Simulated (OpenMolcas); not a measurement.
# Ni³⁺ among point charges: CASSCF and CASPT2 levels and susceptibility, part 2 of 2

Aim: the splitting of the states of Ni³⁺ in the field of 2 point charges, its lowest levels with spin-orbit coupling and its magnetic susceptibility.

OpenMolcas 26.06; ANO-RCC-VDZP, DKH2, active space 7 electrons in 5 orbitals (3d), orbitals: per spin and parity. Surroundings: 2 point charges of -1 e arranged as a linear pair (D∞h), 1.81 Å from the ion.

### Step 6. CASPT2: IPEA 0.25, imaginary shift 0.1 (closed shells correlated: 3s 3p)

a.inp reads:

```
>>> COPY JOB001 $Project.JobIph
&CASPT2
Multistate=10 1 2 3 4 5 6 7 8 9 10
NoMult
Frozen=2 3
IPEA=0.25
Imaginary=0.1
MaxIter=60
WThr=0.0 0.3 0.05
PrWF=0.5
NoMix
>>> COPY JOB002 $Project.JobIph
&CASPT2
Multistate=40 1 2 3 4 5 6 7 8 9 10 11 12 13 14 15 16 17 18 19 20 21 22
23 24 25 26 27 28 29 30 31 32 33 34 35 36 37 38 39 40
NoMult
Frozen=2 3
IPEA=0.25
Imaginary=0.1
MaxIter=60
WThr=0.0 0.3 0.05
PrWF=0.5
NoMix
```

The log of the run:

```text
Orbital specifications:
      -----------------------

      Symmetry species                           1   2
                                                ag  au
      Frozen orbitals                            2   3
      Inactive orbitals                          1   3
      Active orbitals                            5   0
      Secondary orbitals                         7  13
      Deleted orbitals                           0   0
      Number of basis functions                 15  19
Type of calculation                        SS-CASPT2
      Fock operator                              state-specific
      IPEA shift                                 0.25
      Real shift                                 0.00
      Imaginary shift                            0.10
      The input orbitals will be transformed to quasi-canonical
Reference energy:       -1518.7174626137
      E2 (Non-variational):      -0.3701920873
      Shift correction:          -0.0000849767
      E2 (Variational):          -0.3702770639
      Total energy:           -1519.0877396777
      Residual norm:              0.0000007136
      Reference weight:           0.95157
      Contributions to the CASPT2 correlation energy
      Active & Virtual Only:         -0.1480838632
      One Inactive Excited:          -0.1652693888
      Two Inactive Excited:          -0.0568388352
Reference energy:       -1518.7174626137
      E2 (Non-variational):      -0.3701920746
      Shift correction:          -0.0000849767
      E2 (Variational):          -0.3702770513
      Total energy:           -1519.0877396650
      Residual norm:              0.0000007136
      Reference weight:           0.95157
      Contributions to the CASPT2 correlation energy
      Active & Virtual Only:         -0.1480838585
      One Inactive Excited:          -0.1652693809
      Two Inactive Excited:          -0.0568388352
::    CASPT2 Root  1     Total energy:  -1519.08773968
::    CASPT2 Root  2     Total energy:  -1519.08773967
::    CASPT2 Root  3     Total energy:  -1519.07881298
::    CASPT2 Root  4     Total energy:  -1519.07636494
::    CASPT2 Root  5     Total energy:  -1519.07636494
::    CASPT2 Root  6     Total energy:  -1519.06955952
::    CASPT2 Root  7     Total energy:  -1519.06955952
::    CASPT2 Root  8     Total energy:  -1519.01188758
::    CASPT2 Root  9     Total energy:  -1518.97578724
::    CASPT2 Root 10     Total energy:  -1518.97578725
Orbital specifications:
      -----------------------

      Symmetry species                           1   2
                                                ag  au
      Frozen orbitals                            2   3
      Inactive orbitals                          1   3
      Active orbitals                            5   0
      Secondary orbitals                         7  13
      Deleted orbitals                           0   0
      Number of basis functions                 15  19
Type of calculation                        SS-CASPT2
      Fock operator                              state-specific
      IPEA shift                                 0.25
      Real shift                                 0.00
      Imaginary shift                            0.10
      The input orbitals will be transformed to quasi-canonical
Reference energy:       -1518.6172604523
      E2 (Non-variational):      -0.3747760272
      Shift correction:          -0.0000824975
      E2 (Variational):          -0.3748585247
      Total energy:           -1518.9921189770
      Residual norm:              0.0000002713
      Reference weight:           0.95146
      Contributions to the CASPT2 correlation energy
      Active & Virtual Only:         -0.1487899313
      One Inactive Excited:          -0.1676322194
      Two Inactive Excited:          -0.0583538765
Reference energy:       -1518.6172604523
      E2 (Non-variational):      -0.3747579246
      Shift correction:          -0.0000824713
      E2 (Variational):          -0.3748403960
      Total energy:           -1518.9921008482
      Residual norm:              0.0000002713
      Reference weight:           0.95147
      Contributions to the CASPT2 correlation energy
      Active & Virtual Only:         -0.1487893454
      One Inactive Excited:          -0.1676183940
      Two Inactive Excited:          -0.0583501853
::    CASPT2 Root  1     Total energy:  -1518.99211898
::    CASPT2 Root  2     Total energy:  -1518.99210085
::    CASPT2 Root  3     Total energy:  -1518.99342851
::    CASPT2 Root  4     Total energy:  -1518.99342851
::    CASPT2 Root  5     Total energy:  -1518.99253690
::    CASPT2 Root  6     Total energy:  -1518.98947042
::    CASPT2 Root  7     Total energy:  -1518.98946458
::    CASPT2 Root  8     Total energy:  -1518.98174617
::    CASPT2 Root  9     Total energy:  -1518.98173712
::    CASPT2 Root 10     Total energy:  -1518.97187936
::    CASPT2 Root 11     Total energy:  -1518.97232230
::    CASPT2 Root 12     Total energy:  -1518.97232230
::    CASPT2 Root 13     Total energy:  -1518.96515411
::    CASPT2 Root 14     Total energy:  -1518.96512949
::    CASPT2 Root 15     Total energy:  -1518.97645827
::    CASPT2 Root 16     Total energy:  -1518.97645827
::    CASPT2 Root 17     Total energy:  -1518.95722610
::    CASPT2 Root 18     Total energy:  -1518.95722475
::    CASPT2 Root 19     Total energy:  -1518.96226541
::    CASPT2 Root 20     Total energy:  -1518.96226541
::    CASPT2 Root 21     Total energy:  -1518.96681992
::    CASPT2 Root 22     Total energy:  -1518.94461165
::    CASPT2 Root 23     Total energy:  -1518.94466606
::    CASPT2 Root 24     Total energy:  -1518.94780752
::    CASPT2 Root 25     Total energy:  -1518.94621069
::    CASPT2 Root 26     Total energy:  -1518.94621070
::    CASPT2 Root 27     Total energy:  -1518.92712177
::    CASPT2 Root 28     Total energy:  -1518.92712177
::    CASPT2 Root 29     Total energy:  -1518.87599549
::    CASPT2 Root 30     Total energy:  -1518.87386376
```

This run: 2.4 s of run time, 1 thread, shared host.

SS-CASPT2: lowest energy less the reference's lowest, -0.3703 hartree; reference weights 0.946 to 0.953.

States without spin-orbit coupling:

```csv
state,degeneracy,E (cm-1),free-ion L (%)
4Phi,2,0,F (100)
4Sigma,1,1959,F (95)
4Pi,2,2496,F (98)
4Delta,2,3990,F (100)
4Sigma,1,16648,P (95)
2Pi,2,20699,G (95)
2Sigma,1,20895,G (100)
2Delta,2,20988,G (91)
2Phi,2,21568,G (95)
2Gamma,2,23264,G (99)
2Pi,2,24423,P (66)
4Pi,2,24571,P (98)
2Pi,2,25331,H (79)
2Sigma,1,25428,H (96)
2Sigma,1,26539,P (98)
2Delta,2,26907,H (90)
2Delta,2,27538,D (91)
2Phi,2,28645,H (95)
2Sigma,1,30712,D (100)
2Pi,2,31062,D (77)
2Gamma,2,31407,H (99)
2H,2,35252,H (100)
2Sigma,1,46472,F (97)
2Pi,2,46940,F (92)
```

With spin-orbit coupling:

| E (cm-1) | Degeneracy | 2S+1 | g |
| --- | --- | --- | --- |
| 0 | 2 | 4 | 0.00 0.00 12.00 |
| 710 | 2 | 4 | 0.00 0.00 8.05 |
| 1440 | 2 | 4 | 0.00 0.00 4.11 |
| 2170 | 2 | 4 | 0.00 0.00 0.70 |
| 2230 | 2 | 4 | 1.69 6.57 6.57 |
| 2480 | 2 | 4 | 0.00 0.00 4.40 |
| 3050 | 2 | 4 | 0.00 0.00 7.71 |
| 3830 | 2 | 4 | 1.59 4.85 4.85 |
| 3910 | 2 | 4 | 0.00 0.00 4.64 |
| 4480 | 2 | 4 | 0.00 0.00 9.95 |
| 4660 | 2 | 4 | 2.49 2.56 2.56 |
| 5270 | 2 | 4 | 0.00 0.00 6.18 |
| 5810 | 2 | 4 | 0.00 0.00 2.26 |
| 6140 | 2 | 4 | 0.26 0.26 1.77 |
| 17680 | 2 | 4 | 0.00 0.00 5.96 |
| 17750 | 2 | 4 | 1.99 4.09 4.09 |
| 21320 | 2 | 2 | 0.00 0.00 3.77 |
| 21560 | 2 | 2 | 1.18 5.44 5.44 |
| 21560 | 2 | 2 | 0.00 0.00 5.92 |
| 22160 | 2 | 2 | 0.00 0.00 7.98 |
| 22570 | 2 | 2 | 0.81 3.52 3.52 |
| 22820 | 2 | 2 | 0.00 0.00 2.24 |
| 23390 | 2 | 2 | 0.00 0.00 4.08 |
| 23900 | 2 | 2 | 0.00 0.00 9.99 |

Powder χT (cm³ K/mol): 4.51 at 2 K, 4.51 at 5 K, 4.52 at 10 K, 4.54 at 20 K, 4.60 at 50 K, 4.69 at 100 K, 4.78 at 150 K, 4.86 at 200 K, 4.92 at 250 K, 4.96 at 300 K.

### Step 7. The methods side by side

A. CASSCF
B. SS-CASPT2, IPEA 0.25, imaginary shift 0.1 (closed shells correlated: 3s 3p)

| method | ground state | first state of that spin (cm-1) | first gap with spin-orbit (cm-1) | χT at 300 K |
| --- | --- | --- | --- | --- |
| A | 4Phi | 4Sigma 1909 | 664.6 | 5.01 |
| B | 4Phi | 4Sigma 1959 | 709.3 | 4.96 |

### Step 8. Results

The summary covers parts 1 to 2.

```
                                            quantity                                                                        value
                                              method  SS-CASPT2, IPEA 0.25, imaginary shift 0.1 (closed shells correlated: 3s 3p)
                              spin-free ground state                                             4Phi, 2-fold in its orbital part
first state of the same spin within the active space                                                          4Sigma at 1960 cm⁻¹
                                        lowest level                                                2-fold, g = 0.00, 0.00, 12.00
                                          next level                                                                   709.3 cm⁻¹
                                         χT at 300 K                                                               4.96 cm³ K/mol
                           effective moment at 300 K                                                                      6.30 μB
```

Cost by method:

```
                                              method  time of its own steps  time with the reference
                                           A. CASSCF                  8.3 s                    8.3 s
B. SS-CASPT2, IPEA 0.25, imaginary shift 0.1, +3s 3p                  2.4 s                     11 s
```

Times are of one thread on a shared host.

What this shows: The spin-free ground state (4Phi) comes to 100 % from free-ion F terms and keeps the highest spin of the shell. χT at 300 K is 4.96, against 1.88 cm³ K/mol for the spin alone, so orbital moment adds to it. An active space of the d shell alone favours high spin; real ions in strong fields can be low spin. CASPT2 does not keep the components of a term degenerate, and the means are used. The field of point charges can differ much from that of real complexes. With metal d orbitals alone active, the gaps between spin states are rough; where two lie within a few thousand cm-1, their order is open. Point charges carry no covalency, so the field is a model and not that of real ligands.

Run times: of two timed runs behind this, the shorter needed 2.4 s of wall time and the longer 8.3 s, on one thread (processor not recorded). Launch command: `OMP_NUM_THREADS=1 MOLCAS_MEM=1689 MOLCAS_PROJECT=a pymolcas a.inp > a.log`.
